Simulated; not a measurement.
**InGaAs2: band gap under strain**

How does strain move the band edges of InGaAs2 (database structure), and do the functionals agree on it? States: no strain; -0.6 % equal strain in all directions; +4.2 % biaxial strain in x and y, free along z.

The runs shown are made with an electronic-structure code. PAW datasets, plane waves. Spin-unpolarised throughout; all numbers are computed.

## Step 1: The cell

The unstrained cell was relaxed with r2SCAN; in each strained cell the atoms were relaxed again with r2SCAN. Names of k-points are those of the unstrained zone, where strain can split equivalent points. First state: no strain.

The symmetry is P-4m2 (No. 115, tetragonal); conventional cell a = 4.156 Å, c = 5.914 Å, 25.54 Å³ an atom. Around In lie 4 As at 2.62 Å; around Ga lie 4 As at 2.48 Å; around As lie 2 Ga at 2.48 Å and 2 In at 2.62 Å.

As a file:

```
In Ga As
1.0
     4.15600    0.00000    0.00000
     0.00000    4.15600    0.00000
     0.00000    0.00000    5.91353
In Ga As
1 1 2
Direct
  0.00000 0.00000 0.50000
  0.50000 0.50000 0.00000
  0.50000 0.00000 0.76993
  0.00000 0.50000 0.23007
```

## Step 2: No strain: PBE

input.yaml

```yaml
crystal:
  lattice:
    - [4.155995515, 0.0, 0.0]
    - [0.0, 4.155995515, 0.0]
    - [0.0, 0.0, 5.9135293892]
  atoms:
    - { symbol: In, position: [0.0, 0.0, 0.5] }
    - { symbol: Ga, position: [0.5, 0.5, 0.0] }
    - { symbol: As, position: [0.5, 0.0, 0.7699279328] }
    - { symbol: As, position: [0.0, 0.5, 0.2300720672] }
kpoints:
  mp_grid: { grid: [6, 6, 4] }
  band_path:
    path:
      - [0.0, 0.0, 0.0]
      - [0.0, 0.5, 0.0]
      - [0.5, 0.5, 0.0]
      - [0.0, 0.0, 0.5]
      - [0.0, 0.5, 0.5]
      - [0.5, 0.5, 0.5]
      - [0.0, 0.0, -0.019409]
    npoints: 1
hamiltonian:
  xc: pbe
scf:
  occupations: { method: fermi_dirac, width: 0.02 }
  n_extra_bands: 5
output:
  forces: true
  stress: true
  eigenvalues: true
```

On the command line:

```bash
$ dft run input.yaml --threads 4 --pin off --max-ram 4608MiB --backend cpu --events-out ev --progress --plain --runs-dir out
```

Output:

```text
Warning: RAYON_NUM_THREADS=4 ignored (pool sized by the plan → 4); use --threads N
scf.n_extra_bands = 5 over 28 filled bands (N_el = 56.0): the run solves 33 bands
Engine: dft, aarch64-unknown-linux-gnu
Pseudopotentials: kind: paw
Pseudopotential: In, paw, valence charge 13, recommended cutoff 420 eV (normal), In.paw
Pseudopotential: Ga, paw, valence charge 13, recommended cutoff 420 eV (normal), Ga.paw
Pseudopotential: As, paw, valence charge 15, recommended cutoff 420 eV (normal), As.paw
Functional definition: PBE
  parameter kappa = 0.804
  parameter beta = 0.06672455060314922
  exchange = pbe_x(kappa = kappa, mu = beta*pi^2/3)
  correlation = pbe_c(beta = beta)
Crystal: 4 atoms, lattice volume = 102.140 Å³
Basis set: ecut = 420 eV, 1955 PW (Γ), exchange–correlation on 60×60×80 points (8 copies of the dense FFT grid, shifted against one another)
Bands: 33, of which v1, the nominal top of the filled ones, is band 28 counted from 1 (27 counted from 0)
Symmetry: 8 space group operations
Space group: P-4m2 (ITA 115), of the structure as read, at distance tolerance 4.7e-5 Å
k-points: 30 of 144 (time reversal used)
Non-local potential: In, projectors of the file, l = 0: 2, l = 1: 2, l = 2: 2, l = 3: 2
Non-local potential: Ga, projectors of the file, l = 0: 2, l = 1: 2, l = 2: 3, l = 3: 1
Non-local potential: As, projectors of the file, l = 0: 2, l = 1: 2, l = 2: 3, l = 3: 1
PAW form: soft (Blöchl's): semilocal exchange-correlation on the pseudo side does not see the compensation charge
PAW one-centre angular grid: In, 590 points (default); XC on 64 Gauss nodes
PAW one-centre angular grid: Ga, 590 points (default); XC on 64 Gauss nodes
PAW one-centre angular grid: As, 590 points (default); XC on 64 Gauss nodes
Initial density: superposition of atomic densities (neutral atoms: chi_scale 0, normalization atom), corrected by the library's trained network
Initial wavefunctions: pseudopotential atomic-orbital guess
Functional: x = pbe(κ = 0.804, μ = 0.2195149727645171), c = pbe(β = 0.06672455060314922)
SCF iter   1: F=—  HF=-19094.207812 eV  |F-HF|=—  |Δ(HF+E_count)|=         —  Δρ=1.97e-3  dr2=8.22e-3  ethr=1.77e-3  ⟨swp⟩=6.5  Hψ=3940  notcnv=0
preconditioner: auto → Resta (q_TF=auto, 2.468 Å⁻¹)  ε∞=3.5  [insulator: Δε(μ)=0.585 eV  Ē_g=13.890 eV  σ=0.020 eV  W_gap=0.51  n_scr=28 (ndim 8)  ℏωp=22.0 eV  f_vac=0.097  D(μ)=0.36/eV (n_scr^D=0)  ε∞_Penn≈3.5]
SCF iter   2: F=—  HF=-19094.203906 eV  |F-HF|=—  |Δ(HF+E_count)|=   3.91e-3  Δρ=1.03e-3  dr2=1.66e-3  ethr=1.47e-5  ⟨swp⟩=2.0  Hψ=1891  notcnv=0  defer=29
SCF iter   3: F=—  HF=-19094.203697 eV  |F-HF|=—  |Δ(HF+E_count)|=   2.09e-4  Δρ=4.36e-4  dr2=2.45e-4  ethr=2.97e-6  ⟨swp⟩=2.0  Hψ=1611  notcnv=0  defer=29
SCF iter   4: F=—  HF=-19094.203642 eV  |F-HF|=—  |Δ(HF+E_count)|=   5.45e-5  Δρ=1.90e-4  dr2=5.67e-5  ethr=4.38e-7  ⟨swp⟩=2.0  Hψ=1502  notcnv=0  defer=29
SCF iter   5: F=—  HF=-19094.203682 eV  |F-HF|=—  |Δ(HF+E_count)|=   4.01e-5  Δρ=8.19e-5  dr2=1.15e-5  ethr=1.01e-7  ⟨swp⟩=2.0  Hψ=1185  notcnv=0  defer=29
SCF iter   6: F=—  HF=-19094.203697 eV  |F-HF|=—  |Δ(HF+E_count)|=   1.50e-5  Δρ=2.51e-5  dr2=7.41e-7  ethr=2.05e-8  ⟨swp⟩=2.0  Hψ=1502  notcnv=0  defer=29
SCF iter   7: F=—  HF=-19094.203698 eV  |F-HF|=—  |Δ(HF+E_count)|=   6.57e-7  Δρ=1.23e-5  dr2=1.21e-7  ethr=1.32e-9  ⟨swp⟩=2.0  Hψ=1802  notcnv=0  defer=29
SCF iter   8: F=-19094.203698 eV  HF=-19094.203698 eV  |F-HF|=5.25e-9  |Δ(HF+E_count)|=   2.00e-7  Δρ=2.52e-6  dr2=6.25e-9  ethr=1.79e-10  ⟨swp⟩=7.9  Hψ=4461  notcnv=0
SCF 1 converged in 8 iterations: F = -19094.203698 eV  dr2 = 6.25e-9
NSCF: frozen V_eff on 7 k-points
SCF converged after 8 iterations
Free energy (F): -19094.203698 eV
Harris-Foulkes:  -19094.203698 eV  (|F-HF|=5.25e-9)
Internal energy: -19094.203273 eV  (E = F + TS)
E sigma→0 (E₀):  -19094.203485 eV
Entropy (-TS):   -0.000425 eV (-0.106 meV/atom)
Fermi energy:    7.829542 eV
--- Per-component energies (eV) ---
  E_band       = -634.865560
  E_kinetic    = 565.617135
  E_local      = -7281.056322  (includes V_loc(G=0)·N_el)
  E_nonlocal   = -549.046085
  E_hartree    = 3598.723159
  E_xc         = -442.658818
  E_vxc        = -315.641903  (∫ρ·V_xc dr)
  E_paw        = -9815.147193  (= ΣΔE_a)
  E_vpaw       = -252.180444  (= ΣTr[D̂ρ^β])
  E_aug_tail   = -0.000074  (compensation charges beyond the density's cutoff)
  E_ewald      = -5170.635075
  E_smearing   = -0.000425  (= −TS)
  E_closure    = 0.000000  (closes the sum)
  Σ components = -19094.203698   (vs F -19094.203698, Δ=0.00e0)
--- Forces (eV/Å), atoms counted from 1 ---
  atom   1  In     0.00000000     0.00000000     0.00000000
  atom   2  Ga     0.00000000     0.00000000     0.00000000
  atom   3  As    -0.00000000     0.00000000     0.00414560
  atom   4  As    -0.00000000     0.00000000    -0.00414560
  max |Σ_I F_I| component: 2.08e-17 eV/Å
--- Stress (GPa, compression-positive) ---
        2.413953       0.000000      -0.000000
        0.000000       2.413953       0.000000
       -0.000000       0.000000       2.395058
  P = ⅓ Tr σ = 2.4077 GPa (24.077 kbar)
--- Band table (eV; the first three rows and the last of 30) ---
  k-point 0: bands = ["-27.2544", "-27.2544", "-27.2520", "-27.2518", "-27.2456", "-27.2456", "-27.2394", "-27.2393", "-27.2391", "-27.2384", "-7.0557", "-6.9874", "-6.9874", "-6.9550", "-6.9208", "-6.6498", "-6.5154", "-6.5154", "-6.4524", "-6.4330", "-4.3810", "-2.2062", "1.5497", "5.3134", "5.3134", "7.6608", "7.6873", "7.8286", "7.8286", "9.4066", "9.6863", "11.6343", "11.6343"]
  k-point 1: bands = ["-27.2544", "-27.2544", "-27.2519", "-27.2518", "-27.2457", "-27.2457", "-27.2395", "-27.2393", "-27.2390", "-27.2384", "-7.0526", "-6.9867", "-6.9867", "-6.9546", "-6.9208", "-6.6615", "-6.5168", "-6.5168", "-6.4506", "-6.4330", "-4.1675", "-2.6864", "2.2941", "5.5336", "5.5336", "5.7294", "7.2833", "7.2833", "9.3849", "9.4307", "10.2937", "11.0802", "12.4569"]
  k-point 2: bands = ["-27.2544", "-27.2544", "-27.2519", "-27.2518", "-27.2457", "-27.2457", "-27.2395", "-27.2392", "-27.2389", "-27.2385", "-7.0495", "-6.9859", "-6.9859", "-6.9542", "-6.9207", "-6.6729", "-6.5183", "-6.5183", "-6.4490", "-6.4331", "-3.7140", "-3.3529", "3.8403", "3.9110", "5.9433", "5.9433", "6.6188", "6.6188", "9.7215", "9.8423", "10.6643", "11.1233", "13.9492"]
  k-point 29: bands = ["-27.2552", "-27.2542", "-27.2508", "-27.2508", "-27.2462", "-27.2456", "-27.2391", "-27.2391", "-27.2386", "-27.2386", "-7.0415", "-7.0415", "-6.9604", "-6.9407", "-6.9366", "-6.6166", "-6.6166", "-6.4750", "-6.4713", "-6.4206", "-2.1531", "-2.1531", "1.1625", "2.2966", "4.5889", "4.6887", "4.7820", "4.7820", "12.0493", "12.1101", "12.2626", "12.2626", "12.8593"]
```

It took 4.5 s on 4 threads of Arm Neoverse V2, shared host; peak memory 0.41 GiB.

With PBE the filled and empty bands touch: the gap is zero within 0.02 eV.

Near the gap, in eV above the top of the last filled band v; c is the band after it:

```csv
point,v−1,v,c,c+1
Γ,-0.14,0.00,0.00,1.58
X,-1.45,-0.84,2.05,3.11
M,-2.47,-2.29,1.49,1.49
Z,-1.21,-1.21,1.89,2.01
R,-1.07,-0.75,0.60,1.10
A,-3.05,-3.05,4.22,4.28
```

## Step 3: No strain: r2SCAN

input.yaml, as its differences from that of step 2:

```diff
@@ -23,3 +23,3 @@
 hamiltonian:
-  xc: pbe
+  xc: r2scan
 scf:
```

On the command line:

```bash
$ dft run input.yaml --threads 4 --pin off --max-ram 4608MiB --backend cpu --events-out ev --progress --plain --runs-dir out
```

Output (excerpt; [...] marks lines left out):

```text
Warning: RAYON_NUM_THREADS=4 ignored (pool sized by the plan → 4); use --threads N
scf.n_extra_bands = 5 over 28 filled bands (N_el = 56.0): the run solves 33 bands
[...]
[... 1 set-up line as earlier in the session ...]
Pseudopotential: In, paw, valence charge 13, recommended cutoff 500 eV (meta_gga), In.paw
Pseudopotential: Ga, paw, valence charge 13, recommended cutoff 500 eV (meta_gga), Ga.paw
Pseudopotential: As, paw, valence charge 15, recommended cutoff 500 eV (meta_gga), As.paw
[...]
--- Forces (eV/Å), atoms counted from 1 ---
  atom   1  In     0.00000000     0.00000000     0.00000000
  atom   2  Ga     0.00000000     0.00000000     0.00000000
  atom   3  As     0.00000000     0.00000000     0.00234479
  atom   4  As     0.00000000     0.00000000    -0.00234479
[...]
--- Stress (GPa, compression-positive) ---
       -0.034200       0.000000      -0.000000
        0.000000      -0.034200       0.000000
       -0.000000       0.000000      -0.029492
  P = ⅓ Tr σ = -0.0326 GPa (-0.326 kbar)
--- Band table (eV; the first three rows and the last of 30) ---
[...]
```

Run time: 13 s. Hardware: 4 threads of Arm Neoverse V2, shared host; peak memory 0.57 GiB.

Gap with r2SCAN: 0.30 eV, direct (Γ).

Stress along x, y, z: -0.03, -0.03, -0.03 GPa (compression positive).

## Step 4: No strain: HSE06

input.yaml, as its differences from that of step 3:

```diff
@@ -11,3 +11,3 @@
 kpoints:
-  mp_grid: { grid: [6, 6, 4] }
+  mp_grid: { grid: [4, 4, 4] }
   band_path:
@@ -23,3 +23,3 @@
 hamiltonian:
-  xc: r2scan
+  xc: hse06
 scf:
```

On the command line:

```bash
$ dft run input.yaml --threads 4 --pin off --max-ram 4608MiB --backend cpu --events-out ev --progress --plain --runs-dir out
```

Output (excerpt; [...] marks lines left out):

```text
Warning: output.stress: scf.convergence.dr2_threshold = 1e-7 eV (the SCF's general default) is looser than the 4e-10 eV advised for a printed stress (1e-10 eV for each atom of the cell: 4). What an SCF threshold leaves in a stress goes as its square root, and in the free energy as the [...]
Warning: output.stress: scf.exx.energy_threshold = 1e-6 eV is looser than the 4e-8 eV advised for a stress under a hybrid functional (1e-8 eV for each atom of the cell: 4). Every SCF of the exchange loop can meet its threshold on dr2 while the loop round them stops early: no threshold on [...]
Warning: RAYON_NUM_THREADS=4 ignored (pool sized by the plan → 4); use --threads N
[...]
Free energy (F): -19101.089826 eV
Frozen-core exchange: fock
[...]
E sigma→0 (E₀):  -19101.089826 eV
Fermi energy:    7.770430 eV
[...]
--- Forces (eV/Å), atoms counted from 1 ---
  atom   1  In     0.00000000     0.00000000     0.00000000
  atom   2  Ga     0.00000000     0.00000000     0.00000000
  atom   3  As    -0.00000000     0.00000000    -0.03803368
  atom   4  As    -0.00000000     0.00000000     0.03803368
[...]
--- Stress (GPa, compression-positive) ---
        0.472235       0.000000      -0.000000
        0.000000       0.472235       0.000000
       -0.000000       0.000000      -0.208973
  P = ⅓ Tr σ = 0.2452 GPa (2.452 kbar)
--- Band table (eV; the first three rows and the last of 18) ---
[...]
```

Wall time 2.3 min (4 threads of Arm Neoverse V2, shared host); peak memory 2.2 GiB.

HSE06 gives a direct gap of 0.66 eV at Γ.

## Step 5: -0.6 % equal strain in all directions: PBE

Space group P-4m2 (No. 115), tetragonal; conventional cell a = 4.131 Å, c = 5.879 Å, 25.09 Å³ an atom. Around In lie 4 As at 2.61 Å; around Ga lie 4 As at 2.47 Å; around As lie 2 Ga at 2.47 Å and 2 In at 2.61 Å.

input.yaml

```yaml
crystal:
  lattice:
    - [4.1314751414, 0.0, 0.0]
    - [0.0, 4.1314751414, 0.0]
    - [0.0, 0.0, 5.8786395658]
  atoms:
    - { symbol: In, position: [0.0, 0.0, 0.5] }
    - { symbol: Ga, position: [0.5, 0.5, 0.0] }
    - { symbol: As, position: [0.5, 0.0, 0.7702108429] }
    - { symbol: As, position: [0.0, 0.5, 0.2297891571] }
kpoints:
  mp_grid: { grid: [6, 6, 4] }
  band_path:
    path:
      - [0.0, 0.0, 0.0]
      - [0.0, 0.5, 0.0]
      - [0.5, 0.5, 0.0]
      - [0.0, 0.0, 0.5]
      - [0.0, 0.5, 0.5]
      - [0.5, 0.5, 0.5]
      - [0.0, 0.0, -0.010376]
    npoints: 1
hamiltonian:
  xc: pbe
scf:
  occupations: { method: fermi_dirac, width: 0.02 }
  n_extra_bands: 5
output:
  forces: true
  stress: true
  eigenvalues: true
  write_density: true
  write_potential: true
  elf: true
  volumetric_format: npy
```

On the command line:

```bash
$ dft run input.yaml --threads 4 --pin off --max-ram 4608MiB --backend cpu --events-out ev --progress --plain --runs-dir out
```

Output:

```text
Warning: RAYON_NUM_THREADS=4 ignored (pool sized by the plan → 4); use --threads N
scf.n_extra_bands = 5 over 28 filled bands (N_el = 56.0): the run solves 33 bands
[... 10 set-up lines as earlier in the session ...]
Crystal: 4 atoms, lattice volume = 100.343 Å³
Basis set: ecut = 420 eV, 1931 PW (Γ), exchange–correlation on 60×60×80 points (8 copies of the dense FFT grid, shifted against one another)
Bands: 33, of which v1, the nominal top of the filled ones, is band 28 counted from 1 (27 counted from 0)
[... 1 set-up line as earlier in the session ...]
Space group: P-4m2 (ITA 115), of the structure as read, at distance tolerance 4.6e-5 Å
k-points: 30 of 144 (time reversal used)
[... 10 set-up lines as earlier in the session ...]
SCF iter   1: F=—  HF=-19094.174204 eV  |F-HF|=—  |Δ(HF+E_count)|=         —  Δρ=1.94e-3  dr2=7.72e-3  ethr=1.77e-3  ⟨swp⟩=6.6  Hψ=3962  notcnv=0
preconditioner: auto → Resta (q_TF=auto, 2.476 Å⁻¹)  ε∞=3.5  [insulator: Δε(μ)=0.622 eV  Ē_g=13.959 eV  σ=0.020 eV  W_gap=0.54  n_scr=28 (ndim 8)  ℏωp=22.2 eV  f_vac=0.093  D(μ)=0.40/eV (n_scr^D=0)  ε∞_Penn≈3.5]
SCF iter   2: F=—  HF=-19094.170338 eV  |F-HF|=—  |Δ(HF+E_count)|=   3.87e-3  Δρ=1.02e-3  dr2=1.56e-3  ethr=1.38e-5  ⟨swp⟩=2.0  Hψ=1891  notcnv=0  defer=29
SCF iter   3: F=—  HF=-19094.170130 eV  |F-HF|=—  |Δ(HF+E_count)|=   2.07e-4  Δρ=4.31e-4  dr2=2.34e-4  ethr=2.79e-6  ⟨swp⟩=2.0  Hψ=1608  notcnv=0  defer=29
SCF iter   4: F=—  HF=-19094.170073 eV  |F-HF|=—  |Δ(HF+E_count)|=   5.73e-5  Δρ=1.84e-4  dr2=5.16e-5  ethr=4.18e-7  ⟨swp⟩=2.0  Hψ=1502  notcnv=0  defer=29
SCF iter   5: F=—  HF=-19094.170111 eV  |F-HF|=—  |Δ(HF+E_count)|=   3.79e-5  Δρ=7.89e-5  dr2=1.04e-5  ethr=9.21e-8  ⟨swp⟩=2.0  Hψ=1165  notcnv=0  defer=29
SCF iter   6: F=—  HF=-19094.170124 eV  |F-HF|=—  |Δ(HF+E_count)|=   1.33e-5  Δρ=2.39e-5  dr2=6.71e-7  ethr=1.85e-8  ⟨swp⟩=2.0  Hψ=1502  notcnv=0  defer=29
SCF iter   7: F=—  HF=-19094.170125 eV  |F-HF|=—  |Δ(HF+E_count)|=   5.77e-7  Δρ=1.18e-5  dr2=1.09e-7  ethr=1.20e-9  ⟨swp⟩=2.0  Hψ=1802  notcnv=0  defer=29
SCF iter   8: F=-19094.170125 eV  HF=-19094.170125 eV  |F-HF|=4.72e-9  |Δ(HF+E_count)|=   1.83e-7  Δρ=2.31e-6  dr2=5.25e-9  ethr=1.79e-10  ⟨swp⟩=11.9  Hψ=7687  notcnv=0
SCF 1 converged in 8 iterations: F = -19094.170125 eV  dr2 = 5.25e-9
NSCF: frozen V_eff on 7 k-points
SCF converged after 8 iterations
Free energy (F): -19094.170125 eV
Harris-Foulkes:  -19094.170125 eV  (|F-HF|=4.72e-9)
Internal energy: -19094.169623 eV  (E = F + TS)
E sigma→0 (E₀):  -19094.169874 eV
Entropy (-TS):   -0.000502 eV (-0.126 meV/atom)
Fermi energy:    8.072564 eV
--- Per-component energies (eV) ---
  E_band       = -623.460972
  E_kinetic    = 566.617015
  E_local      = -7232.322036  (includes V_loc(G=0)·N_el)
  E_nonlocal   = -549.020143
  E_hartree    = 3579.832448
  E_xc         = -443.137998
  E_vxc        = -316.296241  (∫ρ·V_xc dr)
  E_paw        = -9815.124898  (= ΣΔE_a)
  E_vpaw       = -252.100617  (= ΣTr[D̂ρ^β])
  E_aug_tail   = -0.000080  (compensation charges beyond the density's cutoff)
  E_ewald      = -5201.013931
  E_smearing   = -0.000502  (= −TS)
  E_closure    = 0.000000  (closes the sum)
  Σ components = -19094.170125   (vs F -19094.170125, Δ=0.00e0)
--- Forces (eV/Å), atoms counted from 1 ---
  atom   1  In     0.00000000     0.00000000     0.00000000
  atom   2  Ga     0.00000000     0.00000000     0.00000000
  atom   3  As    -0.00000000     0.00000000     0.00098633
  atom   4  As    -0.00000000     0.00000000    -0.00098633
  max |Σ_I F_I| component: 6.25e-17 eV/Å
--- Stress (GPa, compression-positive) ---
        3.593321       0.000000      -0.000000
        0.000000       3.593321       0.000000
       -0.000000       0.000000       3.585080
  P = ⅓ Tr σ = 3.5906 GPa (35.906 kbar)
--- Band table (eV; the first three rows and the last of 30) ---
  k-point 0: bands = ["-27.0361", "-27.0361", "-27.0335", "-27.0333", "-27.0275", "-27.0275", "-27.0209", "-27.0208", "-27.0202", "-27.0194", "-6.8546", "-6.7799", "-6.7799", "-6.7455", "-6.7101", "-6.4507", "-6.3098", "-6.3098", "-6.2445", "-6.2221", "-4.2633", "-2.0124", "1.7096", "5.4885", "5.4885", "7.8899", "8.0291", "8.0678", "8.0678", "9.6213", "9.9245", "11.8802", "11.8802"]
  k-point 1: bands = ["-27.0361", "-27.0361", "-27.0335", "-27.0333", "-27.0275", "-27.0275", "-27.0210", "-27.0208", "-27.0201", "-27.0195", "-6.8511", "-6.7790", "-6.7790", "-6.7451", "-6.7100", "-6.4642", "-6.3114", "-6.3114", "-6.2425", "-6.2221", "-4.0435", "-2.5143", "2.4804", "5.7131", "5.7131", "5.9876", "7.5063", "7.5063", "9.6297", "9.6851", "10.5647", "11.3225", "12.7229"]
  k-point 2: bands = ["-27.0361", "-27.0361", "-27.0335", "-27.0333", "-27.0275", "-27.0275", "-27.0210", "-27.0207", "-27.0200", "-27.0196", "-6.8474", "-6.7782", "-6.7782", "-6.7447", "-6.7100", "-6.4771", "-6.3131", "-6.3131", "-6.2407", "-6.2222", "-3.5775", "-3.2033", "4.0714", "4.1307", "6.1302", "6.1302", "6.8266", "6.8266", "9.9674", "10.0593", "10.9291", "11.4293", "14.2416"]
  k-point 29: bands = ["-27.0369", "-27.0359", "-27.0323", "-27.0323", "-27.0281", "-27.0274", "-27.0202", "-27.0202", "-27.0200", "-27.0200", "-6.8388", "-6.8388", "-6.7519", "-6.7301", "-6.7271", "-6.4165", "-6.4165", "-6.2671", "-6.2621", "-6.2106", "-1.9555", "-1.9555", "1.3172", "2.4735", "4.7450", "4.8516", "4.9409", "4.9409", "12.3655", "12.4292", "12.5103", "12.5103", "13.1465"]
```

Run time: 3.8 s. Hardware: 4 threads of Arm Neoverse V2, shared host; peak memory 0.43 GiB.

With PBE the filled and empty bands touch: the gap is zero within 0.02 eV.

Levels at the named points, in eV from the top of band v (v: the last filled band by count, c: the next):

```csv
point,v−1,v,c,c+1
Γ,-0.04,0.00,0.00,1.55
X,-1.49,-0.86,2.08,3.16
M,-2.53,-2.35,1.46,1.46
Z,-1.24,-1.24,1.90,1.99
R,-1.09,-0.77,0.64,1.14
A,-3.13,-3.13,4.30,4.36
```

Density in a lattice plane of the grid's cell (edges 4.13 and 5.88 Å, at 0.000 of the third edge), which holds In and As.

Values in e/Å³, 12 rows by 8 columns:
```
 0.02  0.05  0.16  0.45  0.80  0.45  0.16  0.05
 0.05  0.10  0.34  2.59 11.98  2.59  0.34  0.10
 0.13  0.18  0.49  5.10 27.03  5.10  0.49  0.18
 0.52  0.39  0.46  1.05  2.82  1.05  0.46  0.39
 5.27  2.08  0.43  0.36  0.38  0.36  0.43  2.08
13.06  4.79  0.47  0.15  0.12  0.15  0.47  4.79
 5.27  2.08  0.28  0.07  0.04  0.07  0.28  2.08
 0.52  0.31  0.11  0.03  0.02  0.03  0.11  0.31
 0.13  0.10  0.05  0.02  0.01  0.02  0.05  0.10
 0.05  0.04  0.03  0.02  0.02  0.02  0.03  0.04
 0.02  0.02  0.03  0.04  0.05  0.04  0.03  0.02
 0.02  0.02  0.06  0.13  0.20  0.13  0.06  0.02
```
Columns run along the first of these edges and rows up along the second, over one cell in 8 and 12 even steps from the bottom left corner. Atoms in the plane (fractional): In at (0.00, 0.50), As at (0.50, 0.77).

ELF in the same plane.

Ten even steps from ' ' (0.00) to '@' (0.74):
```
    ..::++##%%%%%%%%%%##++::..  
    ::==##%%%%%%%%%%%%%%##==::  
  ..--**%%%%##++==++##%%%%**--..
..::++%%%%%%++::::::++%%%%%%++::
::--++%%@@%%++::::::++%%@@%%++--
::--==%%@@@@##==--==##@@@@%%==--
------==%%@@@@%%##%%@@@@%%==----
..::----==%%@@@@%%@@@@%%==----::
    ..----++##%%%%%%##++----..  
    ..------++++++++++------..  
    ..--------::::::--------..  
..::------::::..  ..::::------::
--------::::..      ..::::------
::::::::::..          ..::::::::
::::::::..              ..::::::
........                  ......
                                
              ......            
          ..::--==--::..        
        ::==**######**==::      
```
Columns run along the first of these edges and rows up along the second, over one cell in 16 and 20 even steps from the bottom left corner. Atoms in the plane (fractional): In at (0.00, 0.50), As at (0.50, 0.77).

Both are smooth fields of the valence electrons: close to the nuclei they are not physical.

Outside the cores ELF peaks at 0.77 on the As–Ga line, 1.1 Å from As; 0.75 on the As–In line, 1.1 Å from As.

(Part 1 of 2 ends here.)
